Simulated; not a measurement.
# NaCu3O4: single points about a listed cell

A set of self-consistent runs on NaCu3O4 under further strains and shifts, swapped elements, to map its energy surface near the listed cell.

Method: DFT PBEsol, scalar-relativistic, plane waves, PAW.

1 further run of the same task is left out (set aside as unsound or not needed).

## Step 1: The structure to begin with

The structure is orthorhombic, space group Cmmm (No. 65). The conventional cell has a = 5.454 Å, b = 10.870 Å, c = 3.450 Å, α = 90.00°, β = 90.00°, γ = 90.00°. Around Na (site symmetry mmm) lie 8 O at 2.65 Å. Around Cu (site symmetry m2m) lie 4 O at 1.88 to 1.90 Å. Cu (site symmetry mmm) has 4 O at 1.92 Å as nearest neighbours. O (site symmetry m) has 3 Cu at 1.88 to 1.92 Å and 2 Na at 2.65 Å as nearest neighbours.

As a file:

```
Na Cu O
1.0
     2.72723   -5.43525    0.00000
     2.72723    5.43525    0.00000
     0.00000    0.00000    3.44996
Na Cu O
1 3 4
Direct
  0.00000 0.00000 0.50000
  0.24300 0.75700 0.00000
  0.75700 0.24300 0.00000
  0.50000 0.50000 0.00000
  0.39148 0.13109 0.00000
  0.86891 0.60852 0.00000
  0.13109 0.39148 0.00000
  0.60852 0.86891 0.00000
```

The structure comes from the Materials Project (structure only).

## Step 2: Substitution of an element, cell strained: O → Te, first probe

What differs from the listed cell: Te takes all sites of O, and lengths are scaled by 1.209 as a first guess of the size; strain xx, yy, zz, yz, xz, xy = +3.7, +4.9, +5.5, +0.0, +0.0, +0.0 %; atoms moved by 0.10 Å root mean square, at most 0.14 Å.

input.yaml

```yaml
crystal:
  lattice:
    - [3.4210447861, -6.8969803877, 0.0]
    - [3.4210447861, 6.8969803877, 0.0]
    - [0.0, 0.0, 4.4026778956]
  atoms:
    - { symbol: Na, position: [0.0, 0.0, 0.5] }
    - { symbol: Cu, position: [0.244140164, 0.755859836, 0.0] }
    - { symbol: Cu, position: [0.755859836, 0.244140164, 0.0] }
    - { symbol: Cu, position: [0.5, 0.5, 0.0] }
    - { symbol: Te, position: [0.3807851411, 0.1031227255, 0.0] }
    - { symbol: Te, position: [0.8968772745, 0.6192148589, 0.0] }
    - { symbol: Te, position: [0.1031227255, 0.3807851411, 0.0] }
    - { symbol: Te, position: [0.6192148589, 0.8968772745, 0.0] }
basis:
  ecutwfc: 420
kpoints:
  mp_grid: { grid: [4, 4, 4] }
hamiltonian:
  xc: pbesol
scf:
  occupations: { method: gaussian, width: 0.1 }
output:
  forces: true
  stress: true
  eigenvalues: true
```

Command:

```
$ dft run input.yaml --threads 1 --pin off --max-ram 2560MiB --backend cpu --events-out ev --progress --plain --runs-dir out
```

Log (excerpt; [...] marks lines left out):

```text
[...]
SCF converged after 9 iterations
Free energy (F): -48844.636193 eV
[...]
E sigma→0 (E₀):  -48844.622480 eV
Entropy (-TS):   -0.027425 eV (-3.428 meV/atom)
Fermi energy:    8.482472 eV
[...]
--- Forces (eV/Å), atoms counted from 1 ---
  atom   1  Na    -0.00000000     0.00000000     0.00000000
  atom   2  Cu     0.00000000    -3.21141096     0.00000000
  atom   3  Cu     0.00000000     3.21141096     0.00000000
  atom   4  Cu     0.00000000     0.00000000     0.00000000
  atom   5  Te     2.66922566     3.75583886     0.00000000
  atom   6  Te    -2.66922566     3.75583886     0.00000000
  atom   7  Te     2.66922566    -3.75583886     0.00000000
  atom   8  Te    -2.66922566    -3.75583886     0.00000000
[...]
--- Stress (GPa, compression-positive) ---
       25.040755       0.000000       0.000000
        0.000000      19.347959       0.000000
        0.000000       0.000000       0.050863
  P = ⅓ Tr σ = 14.8132 GPa (148.132 kbar)
--- Band table (eV; the first three rows and the last of 21) ---
[...]
```

Run time: 49 s. Hardware: 1 thread of Arm Neoverse N1, shared host; peak memory 0.67 GiB.

## Step 3: One element swapped, cell strained: O → Te

input.yaml, as its differences from that of step 2:

```diff
@@ -17,3 +17,3 @@
 kpoints:
-  mp_grid: { grid: [4, 4, 4] }
+  mp_grid: { grid: [6, 6, 8] }
 hamiltonian:
@@ -26 +26,5 @@
   eigenvalues: true
+  write_density: true
+  write_potential: true
+  elf: true
+  volumetric_format: npy
```

Command:

```
$ dft run input.yaml --threads 1 --pin off --max-ram 2560MiB --backend cpu --events-out ev --progress --plain --runs-dir out
```

Log:

```text
Warning: RAYON_NUM_THREADS=1 ignored (pool sized by the plan → 1); use --threads N
Engine: dft, aarch64-unknown-linux-gnu
Pseudopotentials: kind: paw
Pseudopotential: Na, paw, valence charge 9, recommended cutoff 420 eV (normal), Na.paw
Pseudopotential: Cu, paw, valence charge 19, recommended cutoff 420 eV (normal), Cu.paw
Pseudopotential: Te, paw, valence charge 16, recommended cutoff 420 eV (normal), Te.paw
Functional definition: PBEsol
  exchange = pbesol_x
  correlation = pbesol_c
Crystal: 8 atoms, lattice volume = 207.761 Å³
Basis set: ecut = 420 eV, 4059 PW (Γ), exchange–correlation on 108×108×60 points (8 copies of the dense FFT grid, shifted against one another)
Bands: 78, of which v1, the nominal top of the filled ones, is band 65 counted from 1 (64 counted from 0)
Symmetry: 8 space group operations
Space group: Cmmm (ITA 65), of the structure as read, at distance tolerance 5.9e-5 Å
k-points: 65 of 288
Non-local potential: Na, projectors of the file, l = 0: 3, l = 1: 2, l = 2: 1
Non-local potential: Cu, projectors of the file, l = 0: 3, l = 1: 2, l = 2: 3, l = 3: 1
Non-local potential: Te, projectors of the file, l = 0: 2, l = 1: 2, l = 2: 2, l = 3: 2
PAW form: soft (Blöchl's): semilocal exchange-correlation on the pseudo side does not see the compensation charge
PAW frozen core: Na, regenerated for the run's functional, and the local potential with it (the file was generated under x = pbe(κ = 0.804, μ = 0.2195149727645171), c = pbe(β = 0.06672455060314922))
PAW frozen core: Cu, regenerated for the run's functional, and the local potential with it (the file was generated under x = pbe(κ = 0.804, μ = 0.2195149727645171), c = pbe(β = 0.06672455060314922))
PAW frozen core: Te, regenerated for the run's functional, and the local potential with it (the file was generated under x = pbe(κ = 0.804, μ = 0.2195149727645171), c = pbe(β = 0.06672455060314922))
PAW one-centre angular grid: Na, 110 points (default); XC on 64 Gauss nodes
PAW one-centre angular grid: Cu, 590 points (default); XC on 64 Gauss nodes
PAW one-centre angular grid: Te, 590 points (default); XC on 64 Gauss nodes
Initial density: superposition of atomic densities (neutral atoms: chi_scale 0, normalization atom), corrected by the library's trained network
Initial wavefunctions: pseudopotential atomic-orbital guess
Functional: x = pbesol(κ = 0.804, μ = 0.12345679012345678), c = pbesol(β = 0.046)
SCF iter   1: F=—  HF=-48844.655806 eV  |F-HF|=—  |Δ(HF+E_count)|=         —  Δρ=8.09e-3  dr2=1.29e-1  ethr=1.77e-3  ⟨swp⟩=7.0  Hψ=20744  notcnv=0  defer=106
preconditioner: auto → LDOS  [metal: Δε(μ)=0.005 eV  Ē_g=8.901 eV  σ=0.100 eV  W_gap=0.03  n_scr=60 (ndim 8)  ℏωp=19.6 eV  f_vac=0.174  D(μ)=4.72/eV (n_scr^D=28)  β→1.0]
SCF iter   2: F=—  HF=-48844.690776 eV  |F-HF|=—  |Δ(HF+E_count)|=   3.50e-2  Δρ=1.29e-2  dr2=2.06e-1  ethr=9.90e-5  ⟨swp⟩=2.0  Hψ=10506  notcnv=0  defer=420
SCF iter   3: F=—  HF=-48844.637386 eV  |F-HF|=—  |Δ(HF+E_count)|=   5.34e-2  Δρ=4.27e-3  dr2=2.34e-2  ethr=9.90e-5  ⟨swp⟩=2.0  Hψ=9300  notcnv=0  defer=420
SCF iter   4: F=—  HF=-48844.632158 eV  |F-HF|=—  |Δ(HF+E_count)|=   5.23e-3  Δρ=7.63e-4  dr2=1.72e-3  ethr=1.80e-5  ⟨swp⟩=2.0  Hψ=6788  notcnv=0  defer=406
SCF iter   5: F=—  HF=-48844.631731 eV  |F-HF|=—  |Δ(HF+E_count)|=   4.27e-4  Δρ=3.28e-4  dr2=1.71e-4  ethr=1.32e-6  ⟨swp⟩=2.0  Hψ=8362  notcnv=0  defer=406
SCF iter   6: F=—  HF=-48844.631719 eV  |F-HF|=—  |Δ(HF+E_count)|=   1.18e-5  Δρ=1.57e-4  dr2=2.77e-5  ethr=1.31e-7  ⟨swp⟩=2.0  Hψ=8736  notcnv=0  defer=406
SCF iter   7: F=—  HF=-48844.631700 eV  |F-HF|=—  |Δ(HF+E_count)|=   1.95e-5  Δρ=3.42e-5  dr2=2.23e-6  ethr=2.13e-8  ⟨swp⟩=2.0  Hψ=8701  notcnv=0  defer=406
SCF iter   8: F=—  HF=-48844.631701 eV  |F-HF|=—  |Δ(HF+E_count)|=   1.01e-6  Δρ=1.82e-5  dr2=6.01e-7  ethr=1.71e-9  ⟨swp⟩=2.0  Hψ=6723  notcnv=0  defer=406
SCF iter   9: F=-48844.631701 eV  HF=-48844.631701 eV  |F-HF|=4.70e-8  |Δ(HF+E_count)|=   6.59e-8  Δρ=5.07e-6  dr2=5.33e-8  ethr=7.69e-11  ⟨swp⟩=14.9  Hψ=40672  notcnv=0
SCF 1 converged in 9 iterations: F = -48844.631701 eV  dr2 = 5.33e-8
SCF converged after 9 iterations
Free energy (F): -48844.631701 eV
Harris-Foulkes:  -48844.631701 eV  (|F-HF|=4.70e-8)
Internal energy: -48844.605302 eV  (E = F + TS)
E sigma→0 (E₀):  -48844.618501 eV
Entropy (-TS):   -0.026399 eV (-3.300 meV/atom)
Fermi energy:    8.442778 eV
--- Per-component energies (eV) ---
  E_band       = -2833.221184
  E_kinetic    = 1766.128859
  E_local      = -26322.688646  (includes V_loc(G=0)·N_el)
  E_nonlocal   = 77.460631
  E_hartree    = 12699.045579
  E_xc         = -805.154830
  E_vxc        = -820.615738  (∫ρ·V_xc dr)
  E_paw        = -23484.616601  (= ΣΔE_a)
  E_vpaw       = -2931.563374  (= ΣTr[D̂ρ^β])
  E_aug_tail   = 0.000014  (compensation charges beyond the density's cutoff)
  E_ewald      = -12776.952868
  E_core_change = 2.172561  (= ΣΔE_core)
  E_smearing   = -0.026399  (= −TS)
  E_closure    = -0.000000  (closes the sum)
  Σ components = -48844.631701   (vs F -48844.631701, Δ=0.00e0)
--- Forces (eV/Å), atoms counted from 1 ---
  atom   1  Na     0.00000000     0.00000000     0.00000000
  atom   2  Cu     0.00000000    -3.25798322     0.00000000
  atom   3  Cu     0.00000000     3.25798322     0.00000000
  atom   4  Cu    -0.00000000     0.00000000     0.00000000
  atom   5  Te     2.67611867     3.71448160     0.00000000
  atom   6  Te    -2.67611867     3.71448160     0.00000000
  atom   7  Te     2.67611867    -3.71448160     0.00000000
  atom   8  Te    -2.67611867    -3.71448160     0.00000000
  max |Σ_I F_I| component: 8.88e-16 eV/Å
--- Stress (GPa, compression-positive) ---
       25.466189       0.000000       0.000000
        0.000000      18.431466       0.000000
        0.000000       0.000000       0.396257
  P = ⅓ Tr σ = 14.7646 GPa (147.646 kbar)
--- Band table (eV; the first three rows and the last of 65) ---
  k-point 0: bands = ["-105.0076", "-105.0075", "-103.5741", "-62.7931", "-62.7916", "-62.6984", "-62.6983", "-62.1627", "-62.1626", "-61.2217", "-61.1836", "-60.9821", "-43.6487", "-28.4313", "-28.4151", "-28.4109", "-28.4084", "-28.4065", "-28.3823", "-28.3609", "-28.3384", "-28.2526", "-28.2515", "-28.2384", "-28.2378", "-28.2162", "-28.2158", "-28.2125", "-28.2083", "-28.2073", "-28.1946", "-28.1945", "-28.1882", "-15.7496", "-15.7230", "-15.7185", "-5.0800", "-3.2282", "-3.0118", "-2.3996", "1.3637", "1.5238", "2.8347", "3.0403", "3.5134", "3.9626", "4.2021", "4.2198", "4.2272", "4.2990", "4.5857", "4.5957", "4.8464", "5.0304", "5.8160", "5.8379", "5.8384", "5.9555", "6.0168", "6.8373", "7.8044", "8.2870", "8.3474", "8.4937", "8.5760", "8.6579", "10.6083", "11.1520", "11.2682", "11.4307", "12.5637", "12.7406", "12.9661", "13.4554", "14.1350", "14.2107", "14.3075", "14.3390"]
  k-point 1: bands = ["-105.0076", "-105.0075", "-103.5741", "-62.7931", "-62.7916", "-62.6984", "-62.6983", "-62.1627", "-62.1626", "-61.2217", "-61.1836", "-60.9821", "-43.6487", "-28.4313", "-28.4150", "-28.4109", "-28.4084", "-28.4065", "-28.3823", "-28.3609", "-28.3384", "-28.2527", "-28.2515", "-28.2384", "-28.2379", "-28.2162", "-28.2158", "-28.2124", "-28.2084", "-28.2073", "-28.1944", "-28.1944", "-28.1881", "-15.7503", "-15.7229", "-15.7185", "-5.0580", "-3.2086", "-2.9902", "-2.3813", "1.3880", "1.5437", "2.8621", "3.0414", "3.5240", "3.9306", "4.1925", "4.2128", "4.2206", "4.3040", "4.5661", "4.5926", "4.8410", "5.0581", "5.5161", "5.8152", "5.8236", "5.9619", "6.0664", "6.8497", "7.8219", "8.0609", "8.2418", "8.3180", "8.3196", "8.6887", "10.6520", "11.2996", "11.4374", "11.4510", "12.0390", "12.1412", "13.1353", "13.5096", "14.0697", "14.4297", "14.6708", "14.7781"]
  k-point 2: bands = ["-105.0076", "-105.0075", "-103.5741", "-62.7931", "-62.7916", "-62.6984", "-62.6983", "-62.1627", "-62.1626", "-61.2217", "-61.1836", "-60.9821", "-43.6487", "-28.4313", "-28.4150", "-28.4109", "-28.4084", "-28.4065", "-28.3823", "-28.3609", "-28.3384", "-28.2527", "-28.2516", "-28.2385", "-28.2379", "-28.2163", "-28.2159", "-28.2121", "-28.2084", "-28.2074", "-28.1941", "-28.1940", "-28.1878", "-15.7519", "-15.7226", "-15.7182", "-5.0038", "-3.1601", "-2.9368", "-2.3362", "1.4484", "1.5926", "2.9303", "3.0443", "3.5516", "3.8487", "4.1019", "4.2210", "4.2380", "4.3012", "4.4610", "4.5847", "4.7470", "5.1314", "5.1440", "5.7496", "5.7845", "5.9765", "6.1334", "6.8821", "7.5582", "7.7517", "7.7921", "7.8830", "8.3675", "8.7660", "10.5709", "10.8635", "11.0429", "11.5008", "11.5688", "12.2883", "12.8344", "13.8520", "14.6776", "15.0467", "15.1603", "15.5272"]
  k-point 64: bands = ["-105.0076", "-105.0075", "-103.5741", "-62.7931", "-62.7916", "-62.6984", "-62.6983", "-62.1627", "-62.1626", "-61.2217", "-61.1836", "-60.9821", "-43.6487", "-28.4327", "-28.4147", "-28.4091", "-28.4087", "-28.4037", "-28.3856", "-28.3637", "-28.3355", "-28.2525", "-28.2521", "-28.2394", "-28.2372", "-28.2163", "-28.2161", "-28.2108", "-28.2084", "-28.2075", "-28.1949", "-28.1940", "-28.1867", "-15.7541", "-15.7222", "-15.7179", "-4.7543", "-3.2956", "-3.2215", "-2.0458", "1.3506", "2.5803", "3.0801", "3.6686", "3.6835", "3.7935", "3.8394", "3.8475", "4.1542", "4.1751", "4.5760", "4.6372", "4.8416", "5.0105", "5.1880", "5.7006", "5.7103", "5.8494", "6.0415", "6.0425", "6.0602", "6.5004", "7.1533", "7.3934", "8.5004", "9.2500", "9.5469", "10.6889", "11.5026", "12.2391", "12.3521", "13.1280", "13.3405", "13.3768", "14.3780", "14.5422", "15.1559", "16.0786"]
```

Wall time 3.2 min (1 thread of Arm Neoverse N1, shared host); peak memory 0.99 GiB.

Axes a, b and c in the maps are those of this run's conventional cell (a, b, c = 6.842, 13.794, 4.403 Å).

Density in a lattice plane of the grid's cell (edges 6.84 and 13.79 Å, at 0.000 of the third edge), which holds Cu and Te.

Ten even steps from '0' (0.03 e/Å³) to '9' (65.12 e/Å³):
```
000000000000
000000000000
000200000200
000000000000
800000800000
000000000000
000200000200
000000000000
000000000000
900000000000
000000000000
000000000000
000200000200
000000000000
800000800000
000000000000
000200000200
000000000000
000000000000
000000900000
```
Columns run along the first of these edges and rows up along the second, over one cell in 12 and 20 even steps from the bottom left corner. Atoms in the plane (fractional): Cu at (0.00, 0.76), Cu at (0.50, 0.26), Cu at (0.00, 0.24), Cu at (0.50, 0.74), Cu at (0.00, 0.50), Cu at (0.50, 0.00), Te at (0.24, 0.86), Te at (0.74, 0.36), Te at (0.26, 0.36), Te at (0.76, 0.86), Te at (0.24, 0.14), Te at (0.74, 0.64), Te at (0.26, 0.64), Te at (0.76, 0.14).

ELF in the same plane.

Values, 12 rows by 6 columns:
```
0.12 0.52 0.53 0.16 0.53 0.52
0.23 0.29 0.37 0.23 0.37 0.29
0.89 0.29 0.29 0.89 0.29 0.29
0.23 0.37 0.29 0.23 0.29 0.37
0.16 0.53 0.52 0.12 0.52 0.53
0.92 0.15 0.11 0.05 0.11 0.15
0.16 0.53 0.52 0.12 0.52 0.53
0.23 0.37 0.29 0.23 0.29 0.37
0.89 0.29 0.29 0.89 0.29 0.29
0.23 0.29 0.37 0.23 0.37 0.29
0.12 0.52 0.53 0.16 0.53 0.52
0.05 0.11 0.15 0.92 0.15 0.11
```
Columns run along the first of these edges and rows up along the second, over one cell in 6 and 12 even steps from the bottom left corner. Atoms in the plane (fractional): Cu at (0.00, 0.76), Cu at (0.50, 0.26), Cu at (0.00, 0.24), Cu at (0.50, 0.74), Cu at (0.00, 0.50), Cu at (0.50, 0.00), Te at (0.24, 0.86), Te at (0.74, 0.36), Te at (0.26, 0.36), Te at (0.76, 0.86), Te at (0.24, 0.14), Te at (0.74, 0.64), Te at (0.26, 0.64), Te at (0.76, 0.14).

Both are smooth fields of the valence electrons: close to the nuclei they are not physical.

The highest ELF values outside the cores: 0.80 beside Te, off the lines to its neighbours, 1.4 Å from Te.

## Step 4: A distortion of lower symmetry

What differs from the listed cell: strain xx, yy, zz, yz, xz, xy = +4.6, -3.9, -5.0, +0.0, +1.9, +0.0 %; atoms moved by 0.03 Å root mean square, at most 0.04 Å.

input.yaml

```yaml
crystal:
  lattice:
    - [2.8520595002, -5.225720151, 0.0511356375]
    - [2.8520595002, 5.225720151, 0.0511356375]
    - [0.0646866938, 0.0, 3.2778041457]
  atoms:
    - { symbol: Na, position: [0.0, 0.0, 0.5] }
    - { symbol: Cu, position: [0.245099034, 0.754900966, 0.0] }
    - { symbol: Cu, position: [0.754900966, 0.245099034, 0.0] }
    - { symbol: Cu, position: [0.5, 0.5, 0.0] }
    - { symbol: O, position: [0.3861389333, 0.1230697587, -0.0003645797] }
    - { symbol: O, position: [0.8769302413, 0.6138610667, 0.0003645797] }
    - { symbol: O, position: [0.1230697587, 0.3861389333, -0.0003645797] }
    - { symbol: O, position: [0.6138610667, 0.8769302413, 0.0003645797] }
basis:
  ecutwfc: 420
kpoints:
  mp_grid: { grid: [8, 8, 10] }
hamiltonian:
  xc: pbesol
scf:
  occupations: { method: gaussian, width: 0.1 }
output:
  forces: true
  stress: true
  eigenvalues: true
```

Command:

```
$ dft run input.yaml --threads 1 --pin off --max-ram 2560MiB --backend cpu --events-out ev --progress --plain --runs-dir out
```

Log (excerpt; [...] marks lines left out):

```text
Warning: RAYON_NUM_THREADS=1 ignored (pool sized by the plan → 1); use --threads N
[...]
Pseudopotentials: kind: paw
Pseudopotential: Na, paw, valence charge 9, recommended cutoff 420 eV (normal), Na.paw
Pseudopotential: Cu, paw, valence charge 19, recommended cutoff 420 eV (normal), Cu.paw
Pseudopotential: O, paw, valence charge 6, recommended cutoff 420 eV (normal), O.paw
Functional definition: PBEsol
[...]
Crystal: 8 atoms, lattice volume = 97.671 Å³
[...]
  atom   5  O      0.71327825     0.09113540     0.01638415
  atom   6  O     -0.71327825     0.09113540    -0.01638415
  atom   7  O      0.71327825    -0.09113540     0.01638415
  atom   8  O     -0.71327825    -0.09113540    -0.01638415
[...]
--- Stress (GPa, compression-positive) ---
      -17.733507       0.000000      -0.307713
        0.000000      -1.833994       0.000000
       -0.307713       0.000000       0.824778
  P = ⅓ Tr σ = -6.2476 GPa (-62.476 kbar)
--- Band table (eV; the first three rows and the last of 186) ---
[...]
```

Run time: 1.8 min. Hardware: 1 thread of Arm Neoverse N1, shared host; peak memory 0.9 GiB.

(Continued in part 2 of 3.)
